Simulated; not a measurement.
# La (P6_3/mmc): equation of state with a fit from a Python script

Where is the equilibrium volume of La (P6_3/mmc), and how stiff is it? Wanted for La (P6_3/mmc): an equation of state with a fit.

Program: an electronic-structure code through its Python package. Level of theory: DFT r2SCAN, plane waves, PAW. These are calculated values, not measurements.

### Step 1. The system

Symmetry: P6_3/mmc, No. 194, hexagonal system. The conventional cell has a = 3.750 Å, b = 3.750 Å, c = 6.070 Å, α = 90.00°, β = 90.00°, γ = 120.00°. Around La (site symmetry -6m2) lie 12 La at 3.73 to 3.75 Å.

No structure file is read: the coordinates are typed or built in the script.

### Step 2. Script

Input file eos_la.py:

```python
# -*- coding: utf-8 -*-
"""Equation of state of La."""

import dft
import numpy as np
from pymatgen.analysis.eos import EOS

VECTORS = np.array([
    [3.75, 0.0, 0.0],
    [-1.875, 3.247595, 0.0],
    [0.0, 0.0, 6.07],
])
SITES = [
    ("La", (1 / 3, 2 / 3, 0.25)),
    ("La", (2 / 3, 1 / 3, 0.75)),
]


def make_crystal(cell):
    crystal = dft.Crystal(lattice=dft.Lattice.of(cell))
    for symbol, position in SITES:
        crystal = crystal.atom(symbol, position)
    return crystal

# uniform scaling of the cell
volumes, energies, pressures = [], [], []
for scale in np.linspace(0.9, 1.1, 9):
    cell = VECTORS * scale ** (1 / 3)
    calc = (
        make_crystal(cell).calculation()
        .scf(tolerance=1e-10)
        .functional(dft.Functional.R2SCAN)
        .occupations("fermi_dirac", width=0.1)
        .basis(600)
        .kpoints(10, 10, 6)
        .stress()
    )
    data = calc.run(threads=1, backend="cpu").report
    volumes.append(abs(np.linalg.det(cell)) / len(SITES))
    energies.append(data["free_energy_ev"] / len(SITES))
    pressures.append(np.trace(data["stress_gpa"]) / 3)
    print(f"V = {volumes[-1]:8.4f} A^3/atom  F = {energies[-1]:.5f} eV/atom  P = {pressures[-1]:8.3f} GPa")

for form in ["pourier_tarantola"]:
    fit = EOS(eos_name=form).fit(volumes, energies)
    print(f"{form:18s} V0 {fit.v0:8.4f} A^3/atom  B0 {fit.b0_GPa:7.1f} GPa  B1 {fit.b1:5.2f}")
```

### Step 3. The input behind the calls

The package turns the script's settings into the engine's input (first run):

```yaml
crystal:
  lattice:
    - [3.6205851922711116, 0.0, 0.0]
    - [-1.8102925961355558, 3.13551849799832, 0.0]
    - [0.0, 0.0, 5.860520564556173]
  atoms:
    - { symbol: La, position: [0.3333333333333333, 0.6666666666666666, 0.25] }
    - { symbol: La, position: [0.6666666666666666, 0.3333333333333333, 0.75] }
basis:
  ecutwfc: 600.0
kpoints:
  mp_grid:
    grid: [10, 10, 6]
hamiltonian:
  xc: r2scan
scf:
  convergence:
    dr2_threshold: 1.0e-10
  occupations:
    method: fermi_dirac
    width: 0.1
output:
  stress: true
```

### Step 4. Running it

Launch:

```sh
python eos_la.py
```

What it wrote:

```text
V =  33.2655 A^3/atom  F = -6264.62995 eV/atom  P =    3.568 GPa
V =  34.1896 A^3/atom  F = -6264.64814 eV/atom  P =    2.751 GPa
V =  35.1136 A^3/atom  F = -6264.66180 eV/atom  P =    1.995 GPa
V =  36.0376 A^3/atom  F = -6264.67127 eV/atom  P =    1.297 GPa
V =  36.9617 A^3/atom  F = -6264.67686 eV/atom  P =    0.651 GPa
V =  37.8857 A^3/atom  F = -6264.67887 eV/atom  P =    0.055 GPa
V =  38.8098 A^3/atom  F = -6264.67758 eV/atom  P =   -0.495 GPa
V =  39.7338 A^3/atom  F = -6264.67324 eV/atom  P =   -1.003 GPa
V =  40.6579 A^3/atom  F = -6264.66608 eV/atom  P =   -1.473 GPa
pourier_tarantola  V0  37.9772 A^3/atom  B0    23.3 GPa  B1  2.20
```

Run time: 1.9 min. Hardware: 1 thread of Intel Xeon Platinum 8375C at 2.90GHz (Ice Lake), shared host; peak memory 0.83 GiB.

### Step 5. What changed from run to run

The engine's inputs for some of the other runs:

Run 5, against run 1:

```diff
@@ -3,3 +3,3 @@
-    - [3.6205851922711116, 0.0, 0.0]
-    - [-1.8102925961355558, 3.13551849799832, 0.0]
-    - [0.0, 0.0, 5.860520564556173]
+    - [3.75, 0.0, 0.0]
+    - [-1.875, 3.247595, 0.0]
+    - [0.0, 0.0, 6.07]
```

Run 7, against run 1:

```diff
@@ -3,3 +3,3 @@
-    - [3.6205851922711116, 0.0, 0.0]
-    - [-1.8102925961355558, 3.13551849799832, 0.0]
-    - [0.0, 0.0, 5.860520564556173]
+    - [3.8114863380557007, 0.0, 0.0]
+    - [-1.9057431690278503, 3.3008437264101342, 0.0]
+    - [0.0, 0.0, 6.169525885866161]
```

Run 8, against run 1:

```diff
@@ -3,3 +3,3 @@
-    - [3.6205851922711116, 0.0, 0.0]
-    - [-1.8102925961355558, 3.13551849799832, 0.0]
-    - [0.0, 0.0, 5.860520564556173]
+    - [3.8414992772217493, 0.0, 0.0]
+    - [-1.9207496386108747, 3.3268356920557247, 0.0]
+    - [0.0, 0.0, 6.218106830062939]
```

### Step 6. What each run gave

The 9 runs, in the order started:

```
run  volume (Å³/atom)  energy from run 6 (meV/atom)  pressure (GPa)  SCF cycles  CPU time (s)
  1            33.266                         48.92            3.57           9            10
  2            34.190                         30.73            2.75           9            11
  3            35.114                         17.07            2.00           9            11
  4            36.038                          7.61            1.30           9            11
  5            36.962                          2.01            0.65           9            12
  6            37.886                          0.00            0.06          10            13
  7            38.810                          1.29           -0.49          10            14
  8            39.734                          5.63           -1.00          10            13
  9            40.658                         12.79           -1.47          10            14
```

Energies are free energies F = E - TS of the smeared occupations. 

### Step 7. Outcome

| quantity | value |
| --- | --- |
| runs compared | 9 |
| range of energy | 48.92 meV/atom |
| lowest point, volume (Å³/atom) | 37.886 |
| equilibrium volume (fit) | 37.97 Å³/atom |
| bulk modulus (fit) | 23 GPa |

What this shows: From that minimum the energy rises by 48.9 meV an atom on the compressed side and 12.8 meV on the expanded side. Shape and fractional positions are held along the curve, so the bulk modulus is an upper value where they are free to relax, by a factor of two or more in layered or hydrogen-bonded cells. Pressure is positive in compression.
